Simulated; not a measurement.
# InBr₂ radical: single points with varied inputs

How do the results and run time of InBr₂ radical respond when the settings are drawn wide?

Computed with an electronic-structure code, Gaussian basis. Level: the settings change from run to run.

## (1) The relaxed structure

The geometry comes from an earlier relaxation with PBE0-D4 in a triple-zeta def2 set; it is a stationary point. In takes a core potential in def2 sets; no spin-orbit term is included.

SMILES `[Br][In][Br]`, 3 atoms, charge 0, spin multiplicity 2.

Atoms are counted from 1 here; the program's logs count them from 0.

Bond lengths: Br1–In2 2.504 Å, In2–Br3 2.504 Å. Angles: Br1–In2–Br3 120.7°.

## (2) B3LYP5/def2-mTZVPP

Set apart from the defaults: charge -1, multiplicity 1, a grid of angular degree 11.

The input, in.yaml:

```yaml
crystal:
  periodic: [false, false, false]
  atoms:
    - {symbol: Br, position_ang: [0.282838, 2.140927, 0.378741]}
    - {symbol: In, position_ang: [-0.729576, -0.013397, -0.398431]}
    - {symbol: Br, position_ang: [0.435738, -2.192429, 0.006490]}
basis:
  gaussian: {orbitals: def2-mTZVPP, final_grid: {core_spheres: 5, valence_spheres: 4, degree: 11}}
total_charge: -1
hamiltonian: {xc: {name: B3LYP5}}
output: {forces: true}
```

Command:

```console
dft run in.yaml --threads 4 --pin off --events-out ev --progress --plain --max-ram 10444MiB
```

The program printed:

```text
Functional definition: B3LYP5
  name "B3LYP5"
  cite "Stephens, Devlin, Chabalowski & Frisch, J. Phys. Chem. 98, 11623 (1994) doi:10.1021/j100096a001"
  cite "Becke, Phys. Rev. A 38, 3098 (1988) doi:10.1103/PhysRevA.38.3098"
  cite "Lee, Yang & Parr, Phys. Rev. B 37, 785 (1988) doi:10.1103/PhysRevB.37.785"
  cite "Vosko, Wilk & Nusair, Can. J. Phys. 58, 1200 (1980) doi:10.1139/p80-159"
  parameter a0 = 0.2
  parameter ax = 0.72
  parameter ac = 0.81
  exchange = (1 - a0 - ax)*slater_x + ax*b88_x + a0*exact_x
  correlation = (1 - ac)*vwn5_c + ac*lyp_c
1073 factors; integrals over basis functions are off by at most 2.6e-4 eV
mean field evaluation 1: about -145264.9997 eV, gradient 2.0e1 eV
mean field evaluation 2: about -145265.0139 eV, gradient 1.8e1 eV
mean field evaluation 4: about -145265.4110 eV, gradient 2.6e-1 eV
mean field evaluation 8: about -145265.4439 eV, gradient 6.8e-3 eV
mean field -145265.44389276 eV, -5338.4065986045 hartree, gradient 1.5e-5 eV, S^2 0.000000; 0 other end points of the search recorded, 0 dependent functions left out
the calculation of the forces begins
reference -145265.44404783 eV, -5338.4066043032 hartree; 46, 46 occupied and 62, 62 virtual orbitals, 1073 factors
Total energy: -145265.44404783 eV, -5338.4066043032 hartree
Atom 0 at     0.282838     2.140927     0.378741 Å, force     1.217463     1.851385     0.856881 eV/Å
Atom 1 at    -0.729576    -0.013397    -0.398431 Å, force    -2.566603     0.029118    -1.393179 eV/Å
Atom 2 at     0.435738    -2.192429     0.006490 Å, force     1.349140    -1.880504     0.536298 eV/Å
Dipole moment:    -0.128800     0.001461    -0.069914 e Å
```

It took 1.1 s on 4 threads of Intel Xeon Platinum 8488C, shared host.

Largest force 2.920 eV/Å.

## (3) SPW92/def2-TZVPD

Options: restricted open-shell orbitals, atoms shaken by 0.15 Å.

The input, in.yaml:

```yaml
crystal:
  periodic: [false, false, false]
  atoms:
    - {symbol: Br, position_ang: [0.435168, 2.171168, 0.120061]}
    - {symbol: In, position_ang: [-0.739613, 0.126975, -0.383855]}
    - {symbol: Br, position_ang: [0.433808, -2.204820, 0.043752]}
basis:
  gaussian: {orbitals: def2-TZVPD}
magnetization: {spin_polarized: false, initial_magnetization: 1}
hamiltonian: {xc: {name: SPW92}}
output: {forces: true}
```

Same command.

The program printed, shortened:

```text
Functional definition: SPW92
  name "SPW92"
  cite "Dirac, Proc. Camb. Phil. Soc. 26, 376 (1930) doi:10.1017/S0305004100016108"
  cite "Slater, Phys. Rev. 81, 385 (1951) doi:10.1103/PhysRev.81.385"
  cite "Perdew & Wang, Phys. Rev. B 45, 13244 (1992) doi:10.1103/PhysRevB.45.13244"
[...]
1271 factors; their error is unknown
[...]
mean field -145066.91083036 eV, -5331.1106431319 hartree, gradient 4.1e-5 eV, S^2 0.750000; 4 other end points of the search recorded, 0 dependent functions left out
[...]
reference -145066.91088692 eV, -5331.1106452103 hartree; 46, 45 occupied and 124, 125 virtual orbitals, 1271 factors
Total energy: -145066.91088692 eV, -5331.1106452103 hartree
Atom 0 at     0.435168     2.171168     0.120061 Å, force     0.361108     0.686345     0.155900 eV/Å
Atom 1 at    -0.739613     0.126975    -0.383855 Å, force     0.115050    -1.574494     0.018623 eV/Å
Atom 2 at     0.433808    -2.204820     0.043752 Å, force    -0.476158     0.888149    -0.174522 eV/Å
Dipole moment:    -0.409478     0.216907    -0.159551 e Å
```

It took 2.9 s on 4 threads of Intel Xeon Platinum 8488C, shared host; peak memory 0.38 GiB.

Largest force 1.579 eV/Å, dipole 2.35 D.

## (4) PBEsol/def2-mTZVP

This run has the search for lower states set to light.

The input, in.yaml:

```yaml
crystal:
  periodic: [false, false, false]
  atoms:
    - {symbol: Br, position_ang: [0.282838, 2.140927, 0.378741]}
    - {symbol: In, position_ang: [-0.729576, -0.013397, -0.398431]}
    - {symbol: Br, position_ang: [0.435738, -2.192429, 0.006490]}
basis:
  gaussian: {orbitals: def2-mTZVP}
magnetization: {spin_polarized: true, initial_magnetization: 1}
hamiltonian: {xc: {name: PBEsol}}
scf: {lower_state_search: light}
```

Launched as before.

The program printed:

```text
Functional definition: PBEsol
  name "PBEsol"
  cite "Perdew et al., Phys. Rev. Lett. 100, 136406 (2008) doi:10.1103/PhysRevLett.100.136406"
  cite "Perdew, Burke & Ernzerhof, Phys. Rev. Lett. 77, 3865 (1996) doi:10.1103/PhysRevLett.77.3865"
  parent pbesol
  exchange = pbesol_x
  correlation = pbesol_c
1096 factors; their error is unknown
mean field evaluation 1: about -145150.2608 eV, gradient 1.6e1 eV
mean field evaluation 2: about -145146.2897 eV, gradient 2.8e1 eV
mean field evaluation 4: about -145151.5059 eV, gradient 1.0e0 eV
mean field evaluation 8: about -145151.4696 eV, gradient 2.0e-2 eV
mean field evaluation 16: about -145151.4696 eV, gradient 3.9e-5 eV
mean field evaluation 32: about -145149.4730 eV, gradient 1.6e0 eV
mean field -145151.46958402 eV, -5334.2181200129 hartree, gradient 3.8e-5 eV, S^2 0.751825; 6 other end points of the search recorded, 0 dependent functions left out
reference -145151.46962222 eV, -5334.2181214166 hartree; 46, 45 occupied and 62, 63 virtual orbitals, 1096 factors
Total energy: -145151.46962222 eV, -5334.2181214166 hartree
```

Run time: 2.5 s. Hardware: 4 threads of Intel Xeon Platinum 8488C, shared host.

⟨S²⟩ 0.752.

## (5) r2SCAN0/def2-mTZVP

Options: charge +1, multiplicity 1, D3(BJ) dispersion, the search for lower states set to off.

in.yaml, as its differences from that of step 4:

```diff
@@ -8,4 +8,5 @@
   gaussian: {orbitals: def2-mTZVP}
-magnetization: {spin_polarized: true, initial_magnetization: 1}
-hamiltonian: {xc: {name: PBEsol}}
-scf: {lower_state_search: light}
+total_charge: 1
+hamiltonian: {xc: {name: r2SCAN0}, dispersion: d3bj}
+scf: {lower_state_search: off}
+output: {forces: true}
```

The command is unchanged.

The program printed, shortened:

```text
Warning: the engine holds no damping parameters fitted to this dispersion correction and functional, so the run takes those fitted to r2scan0 beside the three-body term, which d3bj leaves out (hamiltonian.dispersion, under Limitations)
Functional definition: r2SCAN0
  name "r2SCAN0"
  cite "Bursch, Neugebauer, Ehlert & Grimme, J. Chem. Phys. 156, 134105 (2022) doi:10.1063/5.0086040"
  cite "Furness, Kaplan, Ning, Perdew & Sun, J. Phys. Chem. Lett. 11, 8208 (2020) doi:10.1021/acs.jpclett.0c02405"
  cite "Furness, Kaplan, Ning, Perdew & Sun, J. Phys. Chem. Lett. 11, 9248 (2020) doi:10.1021/acs.jpclett.0c03077"
  parent r2scan
[...]
1073 factors; integrals over basis functions are off by at most 2.6e-4 eV
[...]
mean field -145260.20551865 eV, -5338.2140919068 hartree, gradient 6.5e-6 eV, S^2 0.000000; 0 other end points of the search recorded, 0 dependent functions left out
[...]
reference -145260.20552675 eV, -5338.2140922043 hartree; 45, 45 occupied and 63, 63 virtual orbitals, 1073 factors
Total energy: -145260.23769516 eV, -5338.2152743718 hartree
Atom 0 at     0.282838     2.140927     0.378741 Å, force    -0.958446    -0.980273    -0.624422 eV/Å
Atom 1 at    -0.729576    -0.013397    -0.398431 Å, force     1.986863    -0.022541     1.078490 eV/Å
Atom 2 at     0.435738    -2.192429     0.006490 Å, force    -1.028418     1.002814    -0.454068 eV/Å
Dipole moment:    -0.689987     0.007828    -0.374532 e Å
Checks for a lower state left out: stability, starts, cluster_reference, orbital_swaps, neighbouring_geometries, increment
```

It took 1.4 s on 4 threads of Intel Xeon Platinum 8488C, shared host.

Largest force 2.261 eV/Å.

## (6) RPBE/def2-TZVP

Set apart from the defaults: charge +1, multiplicity 1, unrestricted orbitals.

in.yaml, as its differences from that of step 5:

```diff
@@ -7,6 +7,6 @@
 basis:
-  gaussian: {orbitals: def2-mTZVP}
+  gaussian: {orbitals: def2-TZVP}
 total_charge: 1
-hamiltonian: {xc: {name: r2SCAN0}, dispersion: d3bj}
-scf: {lower_state_search: off}
+magnetization: {spin_polarized: true, initial_magnetization: 0}
+hamiltonian: {xc: {name: RPBE}}
 output: {forces: true}
```

The command is unchanged.

The program printed, shortened:

```text
Functional definition: RPBE
  name "RPBE"
  cite "Hammer, Hansen & Nørskov, Phys. Rev. B 59, 7413 (1999) doi:10.1103/PhysRevB.59.7413"
  cite "Perdew, Burke & Ernzerhof, Phys. Rev. Lett. 77, 3865 (1996) doi:10.1103/PhysRevLett.77.3865"
[...]
1140 factors; their error is unknown
[...]
mean field -145253.95625153 eV, -5337.9844355758 hartree, gradient 6.9e-5 eV, S^2 0.000000; 11 other end points of the search recorded, 0 dependent functions left out
[...]
reference -145253.95628869 eV, -5337.9844369417 hartree; 45, 45 occupied and 101, 101 virtual orbitals, 1140 factors
Total energy: -145253.95628869 eV, -5337.9844369417 hartree
Atom 0 at     0.282838     2.140927     0.378741 Å, force    -0.662838    -0.440824    -0.406916 eV/Å
Atom 1 at    -0.729576    -0.013397    -0.398431 Å, force     1.357328    -0.015399     0.736771 eV/Å
Atom 2 at     0.435738    -2.192429     0.006490 Å, force    -0.694490     0.456223    -0.329856 eV/Å
Dipole moment:    -0.563749     0.006396    -0.306009 e Å
```

Wall time 8 s (4 threads of Intel Xeon Platinum 8488C, shared host); peak memory 0.4 GiB.

Largest force 1.544 eV/Å, ⟨S²⟩ 0.000.

## (7) SVWN5/def2-mTZVPP

Options: charge -1, multiplicity 1, high accuracy.

in.yaml, as its differences from that of step 6:

```diff
@@ -7,6 +7,6 @@
 basis:
-  gaussian: {orbitals: def2-TZVP}
-total_charge: 1
-magnetization: {spin_polarized: true, initial_magnetization: 0}
-hamiltonian: {xc: {name: RPBE}}
+  gaussian: {orbitals: def2-mTZVPP}
+total_charge: -1
+hamiltonian: {xc: {name: SVWN5}}
+accuracy: high
 output: {forces: true}
```

The command is unchanged.

The program printed, shortened:

```text
Functional definition: SVWN5
  name "SVWN5"
  cite "Dirac, Proc. Camb. Phil. Soc. 26, 376 (1930) doi:10.1017/S0305004100016108"
  cite "Slater, Phys. Rev. 81, 385 (1951) doi:10.1103/PhysRev.81.385"
  cite "Vosko, Wilk & Nusair, Can. J. Phys. 58, 1200 (1980) doi:10.1139/p80-159"
[...]
1903 factors; integrals over basis functions are off by at most 4.3e-9 eV
[...]
mean field -145070.75979668 eV, -5331.2520900354 hartree, gradient 1.1e-8 eV, S^2 0.000000; 0 other end points of the search recorded, 0 dependent functions left out
[...]
reference -145070.75979996 eV, -5331.2520901560 hartree; 46, 46 occupied and 62, 62 virtual orbitals, 1903 factors
Total energy: -145070.75979996 eV, -5331.2520901560 hartree
Atom 0 at     0.282838     2.140927     0.378741 Å, force     0.949363     1.312022     0.654347 eV/Å
Atom 1 at    -0.729576    -0.013397    -0.398431 Å, force    -1.992111     0.022601    -1.081338 eV/Å
Atom 2 at     0.435738    -2.192429     0.006490 Å, force     1.042748    -1.334622     0.426991 eV/Å
Dipole moment:    -0.141779     0.001608    -0.076959 e Å
```

Run time: 2.2 s. Hardware: 4 threads of Intel Xeon Platinum 8488C, shared host.

Largest force 2.267 eV/Å.

## (8) r2SCAN/def2-mTZVPP

in.yaml, as its differences from that of step 7:

```diff
@@ -8,5 +8,4 @@
   gaussian: {orbitals: def2-mTZVPP}
-total_charge: -1
-hamiltonian: {xc: {name: SVWN5}}
-accuracy: high
+magnetization: {spin_polarized: true, initial_magnetization: 1}
+hamiltonian: {xc: {name: r2SCAN}}
 output: {forces: true}
```

The command is unchanged.

The program printed, shortened:

```text
Functional definition: r2SCAN
  name "r2SCAN"
  cite "Furness, Kaplan, Ning, Perdew & Sun, J. Phys. Chem. Lett. 11, 8208 (2020) doi:10.1021/acs.jpclett.0c02405"
  cite "Furness, Kaplan, Ning, Perdew & Sun, J. Phys. Chem. Lett. 11, 9248 (2020) doi:10.1021/acs.jpclett.0c03077"
  parent r2scan
[...]
1096 factors; their error is unknown
[...]
mean field -145270.27537476 eV, -5338.5841522931 hartree, gradient 4.4e-5 eV, S^2 0.754550; 0 other end points of the search recorded, 0 dependent functions left out
[...]
reference -145270.27538913 eV, -5338.5841528213 hartree; 46, 45 occupied and 62, 63 virtual orbitals, 1096 factors
Total energy: -145270.27538913 eV, -5338.5841528213 hartree
Atom 0 at     0.282838     2.140927     0.378741 Å, force     0.070682     0.130004     0.052115 eV/Å
Atom 1 at    -0.729576    -0.013397    -0.398431 Å, force    -0.150599     0.001709    -0.081747 eV/Å
Atom 2 at     0.435738    -2.192429     0.006490 Å, force     0.079917    -0.131713     0.029632 eV/Å
Dipole moment:    -0.416847     0.004729    -0.226269 e Å
```

Wall time 1.9 s (4 threads of Intel Xeon Platinum 8488C, shared host).

Largest force 0.171 eV/Å, dipole 2.28 D, ⟨S²⟩ 0.755.

## (9) r2SCANh/ANO-RCC-VTZP

Options: coordinates scaled by 1.05, D3(BJ) dispersion.

The input, in.yaml:

```yaml
crystal:
  periodic: [false, false, false]
  atoms:
    - {symbol: Br, position_ang: [0.296980, 2.247973, 0.397679]}
    - {symbol: In, position_ang: [-0.766055, -0.014067, -0.418353]}
    - {symbol: Br, position_ang: [0.457525, -2.302051, 0.006814]}
basis:
  gaussian: {orbitals: ANO-RCC-VTZP}
magnetization: {spin_polarized: true, initial_magnetization: 1}
hamiltonian: {xc: {name: r2SCANh}, dispersion: d3bj}
output: {forces: true}
```

Same command.

The program printed, shortened:

```text
Warning: the engine holds no damping parameters fitted to this dispersion correction and functional, so the run takes those fitted to r2scanh beside the three-body term, which d3bj leaves out (hamiltonian.dispersion, under Limitations)
Functional definition: r2SCANh
  name "r2SCANh"
  cite "Bursch, Neugebauer, Ehlert & Grimme, J. Chem. Phys. 156, 134105 (2022) doi:10.1063/5.0086040"
  cite "Furness, Kaplan, Ning, Perdew & Sun, J. Phys. Chem. Lett. 11, 8208 (2020) doi:10.1021/acs.jpclett.0c02405"
  cite "Furness, Kaplan, Ning, Perdew & Sun, J. Phys. Chem. Lett. 11, 9248 (2020) doi:10.1021/acs.jpclett.0c03077"
  parent r2scan
[...]
1184 factors; integrals over basis functions are off by at most 7.4e-4 eV
[...]
mean field -301870.14721673 eV, -11093.5232952801 hartree, gradient 6.8e-5 eV, S^2 0.757888; 0 other end points of the search recorded, 0 dependent functions left out
[...]
reference -301870.14724494 eV, -11093.5232963166 hartree; 60, 59 occupied and 94, 95 virtual orbitals, 1184 factors
Total energy: -301870.17447564 eV, -11093.5242970267 hartree
Relativity: scalar
Atom 0 at     0.296980     2.247973     0.397679 Å, force    -0.383441    -0.802906    -0.292977 eV/Å
Atom 1 at    -0.766055    -0.014067    -0.418353 Å, force     0.823872    -0.009347     0.447206 eV/Å
Atom 2 at     0.457525    -2.302051     0.006814 Å, force    -0.440431     0.812253    -0.154229 eV/Å
Dipole moment:    -0.506516     0.005747    -0.274942 e Å
```

It took 14 s on 4 threads of Intel Xeon Platinum 8488C, shared host; peak memory 0.79 GiB.

Largest force 0.937 eV/Å, dipole 2.77 D, ⟨S²⟩ 0.758.

## (10) PBE/def2-TZVPD

Set apart from the defaults: multiplicity 4, restricted open-shell orbitals, finite nuclei, D3(BJ) with three-body dispersion.

The input, in.yaml:

```yaml
crystal:
  periodic: [false, false, false]
  atoms:
    - {symbol: Br, position_ang: [0.282838, 2.140927, 0.378741]}
    - {symbol: In, position_ang: [-0.729576, -0.013397, -0.398431]}
    - {symbol: Br, position_ang: [0.435738, -2.192429, 0.006490]}
basis:
  gaussian: {orbitals: def2-TZVPD, nuclear_model: gaussian}
magnetization: {spin_polarized: false, initial_magnetization: 3}
hamiltonian: {xc: {name: PBE}, dispersion: d3bjatm}
output: {forces: true}
```

Launched as before.

The program printed, shortened:

```text
Functional definition: PBE
  name "PBE"
  cite "Perdew, Burke & Ernzerhof, Phys. Rev. Lett. 77, 3865 (1996) doi:10.1103/PhysRevLett.77.3865"
  parent pbe
[...]
1271 factors; their error is unknown
[...]
mean field -145242.99068284 eV, -5337.5814583593 hartree, gradient 2.7e-6 eV, S^2 3.750000; 15 other end points of the search recorded, 0 dependent functions left out
[...]
reference -145242.99074280 eV, -5337.5814605629 hartree; 47, 44 occupied and 123, 126 virtual orbitals, 1271 factors
Total energy: -145243.07287508 eV, -5337.5844788685 hartree
Atom 0 at     0.282838     2.140927     0.378741 Å, force     0.628043     1.192156     0.466951 eV/Å
Atom 1 at    -0.729576    -0.013397    -0.398431 Å, force    -1.340752     0.015211    -0.727774 eV/Å
Atom 2 at     0.435738    -2.192429     0.006490 Å, force     0.712709    -1.207367     0.260823 eV/Å
Dipole moment:     0.093331    -0.001059     0.050661 e Å
```

Wall time 20 s (4 threads of Intel Xeon Platinum 8488C, shared host); peak memory 0.55 GiB.

Largest force 1.526 eV/Å, dipole 0.51 D.

## (11) The runs in one table

```
               level  charge  multiplicity  geometry  functions  energy (eV)   time
  B3LYP5/def2-mTZVPP      -1             1   relaxed        108  -145265.444  1.1 s
    SPW92/def2-TZVPD       0             2    shaken        170  -145066.911  2.9 s
   PBEsol/def2-mTZVP       0             2   relaxed        108  -145151.470  2.5 s
  r2SCAN0/def2-mTZVP       1             1   relaxed        108  -145260.238  1.4 s
      RPBE/def2-TZVP       1             1   relaxed        146  -145253.956    8 s
   SVWN5/def2-mTZVPP      -1             1   relaxed        108  -145070.760  2.2 s
  r2SCAN/def2-mTZVPP       0             2   relaxed        108  -145270.275  1.9 s
r2SCANh/ANO-RCC-VTZP       0             2    scaled        154  -301870.174   14 s
      PBE/def2-TZVPD       0             4   relaxed        170  -145243.073   20 s
```

## (12) Outcome

```
                                         quantity                      value
                                             runs                          9
                                         quickest  B3LYP5/def2-mTZVPP, 1.1 s
                                          slowest       PBE/def2-TZVPD, 20 s
spread of total energies, same state and geometry                   118.8 eV
```

In words: Run time spans a factor of 19, from B3LYP5/def2-mTZVPP to PBE/def2-TZVPD. The jobs differ in tasks and options as well as level. At the PBE0-D4/def2-TZVP geometry and in the same state, runs without warnings or point charges leave forces up to 0.17 eV/Å (r2SCAN/def2-mTZVPP), against 1.6 eV/Å where the atoms were moved.
